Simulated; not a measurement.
# TiAl: a jump of In, part 2 of 2

Aim: the barrier when In trades places with a neighbouring Al vacancy in TiAl, in a supercell of 16 host sites. The ends are relaxed and joined by a climbing-image nudged elastic band.

DFT PBE, scalar-relativistic, plane waves, PAW.

**6. More of the same log: In after trading places with the vacancy, charge +0, atoms relaxed**

Output, continued:

```text
  E_ewald      = -9690.777254
  E_smearing   = -0.073030  (= −TS)
  E_closure    = -0.000000  (closes the sum)
  Σ components = -28823.545069   (vs F -28823.545069, Δ=0.00e0)
--- Forces (eV/Å), atoms counted from 1 ---
  atom   1  Ti    -0.00633315     0.00039289    -0.00591662
  atom   2  Ti     0.00101128     0.00304398    -0.00191088
  atom   3  Ti     0.00633315     0.00039289     0.00591662
  atom   4  Ti     0.00633315     0.00039289    -0.00591662
  atom   5  Ti    -0.00101128     0.00304398    -0.00191088
  atom   6  Ti    -0.00101128     0.00304398     0.00191088
  atom   7  Ti    -0.00633315     0.00039289     0.00591662
  atom   8  Ti     0.00101128     0.00304398     0.00191088
  atom   9  In     0.00000000    -0.01956155     0.00000000
  atom  10  Al     0.00639841     0.00772087    -0.00000000
  atom  11  Al    -0.00639841     0.00772087    -0.00000000
  atom  12  Al     0.00035531     0.00637888     0.00000000
  atom  13  Al    -0.00035531     0.00637888     0.00000000
  atom  14  Al     0.00000000    -0.01009462     0.00000000
  atom  15  Al     0.00000000    -0.01229616     0.00000000
  max |Σ_I F_I| component: 5.32e-6 eV/Å
--- Band table (eV; the first three rows and the last of 15) ---
  k-point 0: bands = ["-45.7017", "-45.6765", "-45.6678", "-45.6573", "-45.6431", "-45.6335", "-45.6231", "-45.5998", "-22.1415", "-22.1024", "-22.0942", "-22.0878", "-22.0873", "-22.0737", "-22.0626", "-22.0587", "-22.0475", "-22.0429", "-22.0407", "-22.0366", "-22.0169", "-22.0058", "-21.9367", "-21.8958", "-21.8784", "-21.8342", "-21.7427", "-21.7223", "-21.7154", "-21.6970", "-21.6666", "-21.6348", "-3.2938", "-3.2753", "-3.2577", "-3.2575", "-3.2003", "2.4841", "4.3191", "4.3454", "5.1786", "6.1148", "6.3674", "7.2147", "7.2638", "7.6308", "7.8014", "8.3184", "8.7207", "8.8093", "9.0909", "9.1251", "9.3593", "9.5176", "9.5462", "9.7108", "9.9935", "10.2502", "10.3120", "10.5468", "10.8054", "10.8189", "10.9719", "11.0433", "11.0952", "11.1723", "11.3147", "11.5612", "11.8349", "11.9630", "11.9820", "12.0818", "12.0889", "12.1802", "12.4444", "12.4798", "12.7178", "12.8604", "12.9514"]
  k-point 1: bands = ["-45.6910", "-45.6901", "-45.6661", "-45.6635", "-45.6373", "-45.6345", "-45.6107", "-45.6097", "-22.1136", "-22.1132", "-22.0977", "-22.0965", "-22.0871", "-22.0851", "-22.0730", "-22.0707", "-22.0437", "-22.0409", "-22.0217", "-22.0206", "-22.0066", "-22.0033", "-21.9523", "-21.9494", "-21.8172", "-21.8165", "-21.7707", "-21.7691", "-21.6784", "-21.6773", "-21.6595", "-21.6585", "-3.2940", "-3.2752", "-3.2581", "-3.2575", "-3.2002", "3.0809", "3.4690", "4.2098", "4.9327", "6.1526", "6.6428", "7.1943", "7.7514", "8.0602", "8.1366", "8.4161", "8.4373", "8.8350", "8.8973", "9.0965", "9.1537", "9.2811", "9.3735", "9.7940", "9.9973", "10.1785", "10.2607", "10.4816", "10.5386", "10.7425", "10.7982", "11.0064", "11.2432", "11.2778", "11.3262", "11.4418", "11.6249", "12.0514", "12.1287", "12.3566", "12.4102", "12.5728", "12.6337", "12.6775", "12.7222", "12.7540", "12.8355"]
  k-point 2: bands = ["-45.7014", "-45.6791", "-45.6630", "-45.6593", "-45.6411", "-45.6381", "-45.6207", "-45.6001", "-22.1414", "-22.1022", "-22.0961", "-22.0868", "-22.0818", "-22.0782", "-22.0625", "-22.0544", "-22.0489", "-22.0441", "-22.0421", "-22.0391", "-22.0192", "-22.0062", "-21.9299", "-21.8908", "-21.8801", "-21.8412", "-21.7429", "-21.7244", "-21.7129", "-21.6963", "-21.6659", "-21.6353", "-3.2939", "-3.2749", "-3.2580", "-3.2575", "-3.2002", "2.4922", "4.1466", "4.5004", "5.2347", "6.0235", "6.3731", "7.2297", "7.2954", "7.5901", "7.8270", "8.3419", "8.7234", "8.8421", "9.0758", "9.1953", "9.3746", "9.4904", "9.5699", "9.6362", "10.0492", "10.1979", "10.3191", "10.5352", "10.6895", "10.8534", "10.9482", "10.9677", "11.1157", "11.2511", "11.3123", "11.6893", "11.7334", "11.8900", "12.0298", "12.0717", "12.1286", "12.2022", "12.3599", "12.4661", "12.7506", "12.8908", "12.9734"]
  k-point 14: bands = ["-45.7093", "-45.6626", "-45.6554", "-45.6505", "-45.6489", "-45.6482", "-45.6363", "-45.5917", "-22.1514", "-22.1465", "-22.1222", "-22.0845", "-22.0834", "-22.0615", "-22.0614", "-22.0570", "-22.0550", "-22.0515", "-22.0451", "-22.0068", "-21.9249", "-21.9141", "-21.9129", "-21.9097", "-21.8683", "-21.8631", "-21.8572", "-21.8444", "-21.6723", "-21.6716", "-21.6341", "-21.6239", "-3.2942", "-3.2749", "-3.2587", "-3.2576", "-3.2005", "3.1078", "4.2519", "4.2997", "4.5666", "5.2176", "6.0591", "6.3420", "7.8536", "7.9053", "7.9465", "8.5192", "9.1209", "9.1590", "9.4888", "9.5356", "9.6134", "9.6654", "9.7483", "10.1561", "10.1928", "10.2069", "10.4649", "10.4674", "10.4938", "10.6383", "10.6645", "10.9404", "11.1578", "11.2432", "11.3292", "11.7735", "11.8027", "11.8189", "11.9050", "11.9842", "12.3734", "12.5112", "12.5429", "12.5475", "12.6617", "12.7007", "12.7107"]
--- Relaxed structure (4 steps of the walk, 4 accepted, 0 SCFs on fresh bases) ---
  F+E_penalty+E_count = -28823.54506900 eV   max|allowed force component| = 1.956e-2 eV/Å
  atoms:
    - { symbol: Ti, position: [0.24643202338986364, -0.008927485619480313, 0.738295422269293] }
    - { symbol: Ti, position: [0.7520957916386453, 0.7591849234897096, 0.5044596517079827] }
    - { symbol: Ti, position: [0.24643202338986364, 0.2553595090093439, 0.5081366011205705] }
    - { symbol: Ti, position: [0.24643202338986364, 0.738295422269293, -0.008927485619480313] }
    - { symbol: Ti, position: [0.7520957916386453, 0.5044596517079827, 0.7591849234897096] }
    - { symbol: Ti, position: [0.7520957916386453, -0.007089131851064412, 0.24763613993066258] }
    - { symbol: Ti, position: [0.24643202338986364, 0.5081366011205705, 0.2553595090093439] }
    - { symbol: Ti, position: [0.7520957916386453, 0.24763613993066258, -0.007089131851064412] }
    - { symbol: In, position: [-0.4879020773193023, 0.2560489613403488, 0.2560489613403488] }
    - { symbol: Al, position: [-0.0007167501835392816, 0.7497964832851094, 0.24948676653135127] }
    - { symbol: Al, position: [-0.0007167501835392816, 0.24948676653135127, 0.7497964832851094] }
    - { symbol: Al, position: [0.4989061246079647, -0.0018403434949099684, 0.5007464681028746] }
    - { symbol: Al, position: [0.4989061246079647, 0.5007464681028746, -0.0018403434949099684] }
    - { symbol: Al, position: [-0.0009146526743156983, -0.00045732633715784914, -0.00045732633715784904] }
    - { symbol: Al, position: [0.49832672103073056, 0.7491633605153653, 0.7491633605153653] }
```

Run time: 53 s. Hardware: 4 threads of Arm Neoverse V1, shared host; peak memory 0.87 GiB.

The steps of the relaxation:

```
step  energy from step 1 (eV/cell)  largest force component (eV/Å)
   1                        0.0000                          0.5537
   2                       -0.0809                          0.3740
   3                       -0.1440                          0.0567
   4                       -0.1448                          0.0196
```

Step 1 is the start.

The largest move, 0.07 Å, is shared by several atoms, Ti7 among them.

The maps below use the cell's axes, with the origin moved to put the defect at the centre.

Density in a lattice plane of the grid's cell (edges 6.96 and 6.96 Å, at 0.505 of the third edge), which holds Ti and In and Al.

Ten even steps from ' ' (0.07 e/Å³) to '@' (11.27 e/Å³):
```
                                                
                                                
          ..----..                              
        ::++##**--                              
      ..==##%%**::                              
      ..--++++::                                
        ......                                  
                        ::::::                  
                    ..--####==..                
                    ::**@@%%--                  
                    ::++++--..                  
                    ......                      
                                    ..::..      
                                ..==****--..    
                                --##%%##--      
                                --****==..      
                                ..::..          
                                                
                                                
                                                
```
Columns run along the first of these edges and rows up along the second, over one cell in 24 and 20 even steps from the bottom left corner. Atoms in the plane (fractional): Ti at (0.25, 0.77), Ti at (0.75, 0.25), In at (0.51, 0.51), Al at (1.00, 0.01).

ELF in the same plane.

Ten even steps from '0' (0.00) to '9' (0.74):
```
026875332235776667788510
588632332124666556678644
996226886214665555567789
962377357424666555556789
642683167325666555444456
422576773145544445432224
421256521343333334421113
542111124433212334431124
876444554331001335543346
998766663320001345543468
987766653320013355322247
776555543332333442121125
776545543333344324776314
776554444445563158557524
887654444566652484048425
988655444566642476586237
876666555566631257741368
223577666667642122224675
101588776667754334568840
312798766667776667889611
```
Columns run along the first of these edges and rows up along the second, over one cell in 24 and 20 even steps from the bottom left corner. Atoms in the plane (fractional): Ti at (0.25, 0.77), Ti at (0.75, 0.25), In at (0.51, 0.51), Al at (1.00, 0.01).

Both are smooth fields of the valence electrons: close to the nuclei they are not physical.

Maxima of ELF outside the ion cores: 0.81 beside Al, off the lines to its neighbours, 1.2 Å from Al; 0.71 on the Al–Al line, 1.3 Å from Al; 0.51 between the atoms, 1.8 Å from In.

**7. The band, a jump of 2.69 Å**

The two ends are the relaxed cells above.

input.yaml

```yaml
crystal:
  lattice:
    - [0.0, 5.6432814774, -4.078274214]
    - [-5.6432814774, 0.0, 4.078274214]
    - [5.6432814774, 0.0, 4.078274214]
  atoms:
    - { symbol: Ti, position: [0.253567985, 0.0117046188, 0.7589275274] }
    - { symbol: Ti, position: [0.7479042187, 0.7570890818, 0.5023638285] }
    - { symbol: Ti, position: [0.253567985, 0.2418633663, 0.4946404576] }
    - { symbol: Ti, position: [0.253567985, 0.7589275274, 0.0117046188] }
    - { symbol: Ti, position: [0.7479042187, 0.5023638285, 0.7570890818] }
    - { symbol: Ti, position: [0.7479042187, -0.0091848631, 0.2455403903] }
    - { symbol: Ti, position: [0.253567985, 0.4946404576, 0.2418633663] }
    - { symbol: Ti, position: [0.7479042187, 0.2455403903, -0.0091848631] }
    - { symbol: In, position: [-0.0120978189, 0.4939510906, 0.4939510906] }
    - { symbol: Al, position: [0.0010938419, 0.7518403512, 0.2492534907] }
    - { symbol: Al, position: [0.0010938419, 0.2492534907, 0.7518403512] }
    - { symbol: Al, position: [0.5007167173, 0.000203463, 0.5005132543] }
    - { symbol: Al, position: [0.5007167173, 0.5005132543, 0.000203463] }
    - { symbol: Al, position: [0.001673236, 0.000836618, 0.000836618] }
    - { symbol: Al, position: [0.5009146496, 0.7504573248, 0.7504573248] }
basis:
  ecutwfc: 420
  xc_grid: 2
kpoints:
  mp_grid: { grid: [4, 4, 4], shift: [0.5, 0.5, 0.5] }
hamiltonian:
  xc: pbe
scf:
  occupations: { method: gaussian, width: 0.1 }
output:
  forces: true
neb:
  images: 5
  f_tol: 0.05
  max_iterations: 70
  order_check: false
  final_atoms:
    - { symbol: Ti, position: [0.2464320234, -0.0089274856, 0.7382954223] }
    - { symbol: Ti, position: [0.7520957916, 0.7591849235, 0.5044596517] }
    - { symbol: Ti, position: [0.2464320234, 0.255359509, 0.5081366011] }
    - { symbol: Ti, position: [0.2464320234, 0.7382954223, -0.0089274856] }
    - { symbol: Ti, position: [0.7520957916, 0.5044596517, 0.7591849235] }
    - { symbol: Ti, position: [0.7520957916, -0.0070891319, 0.2476361399] }
    - { symbol: Ti, position: [0.2464320234, 0.5081366011, 0.255359509] }
    - { symbol: Ti, position: [0.7520957916, 0.2476361399, -0.0070891319] }
    - { symbol: In, position: [-0.4879020773, 0.2560489613, 0.2560489613] }
    - { symbol: Al, position: [-0.0007167502, 0.7497964833, 0.2494867665] }
    - { symbol: Al, position: [-0.0007167502, 0.2494867665, 0.7497964833] }
    - { symbol: Al, position: [0.4989061246, -0.0018403435, 0.5007464681] }
    - { symbol: Al, position: [0.4989061246, 0.5007464681, -0.0018403435] }
    - { symbol: Al, position: [-0.0009146527, -0.0004573263, -0.0004573263] }
    - { symbol: Al, position: [0.498326721, 0.7491633605, 0.7491633605] }
```

Command:

```sh
dft run input.yaml --threads 4 --pin off --max-ram 10240MiB --backend cpu --events-out ev --progress --plain --runs-dir out
```

Output (excerpt; [...] marks lines left out):

```text
Warning: neb: disabling space-group detection — the band's intermediate images generally break the endpoint symmetry, so no spatial operation reduces the k-mesh or symmetrises the density, except that a semilocal band can use its path's symmetry ahead of convergence; time reversal is [...]
Warning: RAYON_NUM_THREADS=4 ignored (pool sized by the plan → 4); use --threads N
[...]
Pseudopotentials: kind: paw
Pseudopotential: Ti, paw, valence charge 12, recommended cutoff 420 eV (normal), Ti.paw
Pseudopotential: In, paw, valence charge 13, recommended cutoff 420 eV (normal), In.paw
[...]
SCF iter   1: F=—  HF=-28823.551577 eV  |F-HF|=—  |Δ(HF+E_count)|=         —  Δρ=4.51e-3  dr2=5.82e-2  ethr=1.77e-3  ⟨swp⟩=5.8  Hψ=10242  notcnv=0
[...]
NSCF: frozen V_eff on 32 k-points
NEB image 6
[...]
NSCF: frozen V_eff on 32 k-points
NEB end point (image 0): max|allowed force component| = 1.956e-2 eV/Å (the criterion of neb.relax_end_points is 1.000e-2)
NEB end point (image 6): max|allowed force component| = 1.956e-2 eV/Å (the criterion of neb.relax_end_points is 1.000e-2)
NEB image 1
[...]
NEB image 2
[...]
NEB image 3
[...]
NEB image 4
[...]
NEB image 5
[...]
SCF iter   8: F=-28823.068182 eV  HF=-28823.068182 eV  |F-HF|=4.36e-9  |Δ(HF+E_count)|=   1.47e-8  Δρ=2.40e-6  dr2=2.02e-8  ethr=7.87e-11  ⟨swp⟩=4.3  Hψ=7680  notcnv=0
```

**8. The log goes on: climbing-image band for the jump of In by 2.69 Å**

The log, continued (excerpt; [...] marks lines left out):

```text
[...]
NEB iter   1: max|band force component| = 1.766e0 eV/Å  barrier→ = 1.8809 eV  barrier← = 1.8809 eV  Δτ_max = 0.2000 Å  (56 SCF iters)
[...]
NEB iter   2: max|band force component| = 4.309e-1 eV/Å  barrier→ = 1.0221 eV  barrier← = 1.0221 eV  CI = image 3  Δτ_max = 0.0612 Å  (42 SCF iters)
NEB image 1
[...]
NEB image 2
[...]
NEB image 3
[...]
NEB image 4
[...]
NEB image 5
[...]
SCF iter   6: F=—  HF=-28823.343735 eV  |F-HF|=—  |Δ(HF+E_count)|=   3.89e-7  Δρ=1.10e-5  dr2=4.65e-7  ethr=2.56e-9  ⟨swp⟩=2.1  Hψ=3480  notcnv=0
```

**9. The log goes on: climbing-image band for the jump of In by 2.69 Å**

Output, continued (excerpt; [...] marks lines left out):

```text
SCF iter   7: F=-28823.343735 eV  HF=-28823.343735 eV  |F-HF|=3.94e-8  |Δ(HF+E_count)|=   2.53e-8  Δρ=4.35e-6  dr2=9.44e-8  ethr=7.87e-11  ⟨swp⟩=4.8  Hψ=7782  notcnv=0
[...]
NEB iter   3: max|band force component| = 9.829e-2 eV/Å  barrier→ = 0.9510 eV  barrier← = 0.9510 eV  CI = image 3  Δτ_max = 0.0201 Å  (38 SCF iters)
[...]
    - { symbol: Al, position: [0.0018778671336254177, 0.26341641475924515, 0.7384614543374767] }
    - { symbol: Al, position: [0.49812213493452584, 0.01153856558250317, 0.4865836023205558] }
    - { symbol: Al, position: [0.4981221353669738, 0.4865835691530386, 0.011538531613487293] }
    - { symbol: Al, position: [0.025086677162436153, 0.012543338170698295, 0.012543335129963447] }
    - { symbol: Al, position: [0.4749133188204427, 0.7374566610003044, 0.7374566612713188] }
```

Run time: 12 min. Hardware: 4 threads of Arm Neoverse V1, shared host; peak memory 3 GiB.

**10. What the band shows**

The 5 inner images lie between the fixed ends 0 and 6. Energy is taken from image 0, and the path length is the program's own coordinate along the band.

```
image  path (Å)  energy (eV)    In9 x y z (Å)  band force (eV/Å)
    0     0.000       0.0000  0.00 -0.07 4.08                  -
    1     0.508       0.1968  0.00 -0.42 4.08              0.012
    2     1.016       0.6962  0.00 -0.90 4.08              0.012
   3*     1.524       0.9471  0.00 -1.41 4.08              0.014
    4     2.032       0.6962  0.00 -1.92 4.08              0.012
    5     2.540       0.1968  0.00 -2.40 4.08              0.012
    6     3.048       0.0000  0.00 -2.75 4.08                  -
```

The star marks the climbing image.

image, energy (eV) and a bar:
```
        0      0.000 
        1      0.197 ######
        2      0.696 ######################
        3      0.947 ##############################
        4      0.696 ######################
        5      0.197 ######
        6      0.000
```

The top of the band by iteration:

```
iteration  highest image above image 0 (eV)  largest band force (eV/Å)
        1                            1.8809                      1.766
        2                            1.0221                      0.431
        3                            0.9510                      0.098
        4                            0.9471                      0.014
```

Positions of all images (Å):

```xyz
15
Lattice="0.000 5.643 -4.078 -5.643 0.000 4.078 5.643 0.000 4.078" Properties=species:S:1:pos:R:3 pbc="T T T" image=0 dE=0.0000
Ti    4.217    1.431    2.109
Ti   -1.437    4.221    2.086
Ti    1.426    1.431    1.970
Ti   -4.217    1.431    2.109
Ti    1.437    4.221    2.086
Ti    1.437    4.221   -2.086
Ti   -1.426    1.431    1.970
Ti   -1.437    4.221   -2.086
In    0.000   -0.068    4.078
Al   -2.836    0.006    4.078
Al    2.836    0.006    4.078
Al    2.823    2.826    0.000
Al   -2.823    2.826    0.000
Al    0.000    0.009    0.000
Al    0.000    2.827    4.078
15
Lattice="0.000 5.643 -4.078 -5.643 0.000 4.078 5.643 0.000 4.078" Properties=species:S:1:pos:R:3 pbc="T T T" image=1 dE=0.1968
Ti    4.211    1.398    2.020
Ti   -1.451    4.214    2.215
Ti    1.432    1.398    2.059
Ti   -4.211    1.398    2.020
Ti    1.451    4.214    2.215
Ti    1.451    4.214   -2.215
Ti   -1.432    1.398    2.059
Ti   -1.451    4.214   -2.215
In    0.000   -0.418    4.078
Al   -2.799    0.017    4.078
Al    2.799    0.017    4.078
Al    2.700    2.823    0.000
Al   -2.700    2.823    0.000
Al    0.000    0.104    0.000
Al    0.000    2.753    4.078
15
Lattice="0.000 5.643 -4.078 -5.643 0.000 4.078 5.643 0.000 4.078" Properties=species:S:1:pos:R:3 pbc="T T T" image=2 dE=0.6962
Ti    4.211    1.395    2.018
Ti   -1.463    4.222    2.291
Ti    1.432    1.395    2.060
Ti   -4.211    1.395    2.018
Ti    1.463    4.222    2.291
Ti    1.463    4.222   -2.291
Ti   -1.432    1.395    2.060
Ti   -1.463    4.222   -2.291
In    0.000   -0.902    4.078
Al   -2.736    0.020    4.078
Al    2.736    0.020    4.078
Al    2.663    2.821    0.000
Al   -2.663    2.821    0.000
Al    0.000    0.144    0.000
Al    0.000    2.704    4.078
15
Lattice="0.000 5.643 -4.078 -5.643 0.000 4.078 5.643 0.000 4.078" Properties=species:S:1:pos:R:3 pbc="T T T" image=3 dE=0.9471
Ti    4.210    1.411    2.039
Ti   -1.470    4.232    2.315
Ti    1.433    1.411    2.039
Ti   -4.210    1.411    2.039
Ti    1.470    4.232    2.315
Ti    1.470    4.232   -2.315
Ti   -1.433    1.411    2.039
Ti   -1.470    4.232   -2.315
In    0.000   -1.411    4.078
Al   -2.681    0.011    4.078
Al    2.681    0.011    4.078
Al    2.681    2.811    0.000
Al   -2.681    2.811    0.000
Al    0.000    0.142    0.000
Al    0.000    2.680    4.078
15
Lattice="0.000 5.643 -4.078 -5.643 0.000 4.078 5.643 0.000 4.078" Properties=species:S:1:pos:R:3 pbc="T T T" image=4 dE=0.6962
Ti    4.211    1.426    2.060
Ti   -1.463    4.243    2.291
Ti    1.432    1.426    2.018
Ti   -4.211    1.426    2.060
Ti    1.463    4.243    2.291
Ti    1.463    4.243   -2.291
Ti   -1.432    1.426    2.018
Ti   -1.463    4.243   -2.291
In    0.000   -1.920    4.078
Al   -2.663    0.001    4.078
Al    2.663    0.001    4.078
Al    2.736    2.802    0.000
Al   -2.736    2.802    0.000
Al    0.000    0.117    0.000
Al    0.000    2.677    4.078
15
Lattice="0.000 5.643 -4.078 -5.643 0.000 4.078 5.643 0.000 4.078" Properties=species:S:1:pos:R:3 pbc="T T T" image=5 dE=0.1968
Ti    4.211    1.423    2.059
Ti   -1.451    4.251    2.215
Ti    1.432    1.423    2.020
Ti   -4.211    1.423    2.059
Ti    1.451    4.251    2.215
Ti    1.451    4.251   -2.215
Ti   -1.432    1.423    2.020
Ti   -1.451    4.251   -2.215
In    0.000   -2.404    4.078
Al   -2.700   -0.001    4.078
Al    2.700   -0.001    4.078
Al    2.799    2.805    0.000
Al   -2.799    2.805    0.000
Al    0.000    0.069    0.000
Al    0.000    2.718    4.078
15
Lattice="0.000 5.643 -4.078 -5.643 0.000 4.078 5.643 0.000 4.078" Properties=species:S:1:pos:R:3 pbc="T T T" image=6 dE=0.0000
Ti    4.217    1.391    1.970
Ti   -1.437    4.244    2.086
Ti    1.426    1.391    2.109
Ti   -4.217    1.391    1.970
Ti    1.437    4.244    2.086
Ti    1.437    4.244   -2.086
Ti   -1.426    1.391    2.109
Ti   -1.437    4.244   -2.086
In    0.000   -2.753    4.078
Al   -2.823   -0.004    4.078
Al    2.823   -0.004    4.078
Al    2.836    2.815    0.000
Al   -2.836    2.815    0.000
Al    0.000   -0.005    0.000
Al    0.000    2.812    4.078
```

**11. Outcome**

The summary covers parts 1 to 2.

| quantity | value |
| --- | --- |
| barrier forwards | 0.947 eV |
| barrier backwards | 0.947 eV |
| second end relative to first | 0.000 eV |
| highest image | 3 of 0 to 6, climbing |
| band iterations | 4 |
| neighbours of In at the start; at the top | 2 Al at 2.84 Å, 4 Ti at 2.87 Å, 1 Al at 2.90 Å, 4 Ti at 2.95 Å; 4 Ti at 2.74 Å, 4 Al at 3.03 Å |
| step 4, run with ecutwfc 25.7 Ry (against step 2) | +7.7 meV/atom |

Along this path the system climbs 0.95 eV from the first end (37 kT at 300 K); with a typical attempt rate of 10^13 per second that is roughly 10^-3 events a second. The two ends lie within 1 meV of each other. The input switches the test of curvatures off, so the top was not shown to be a first-order saddle. The small cell leaves errors of about a tenth of an eV.
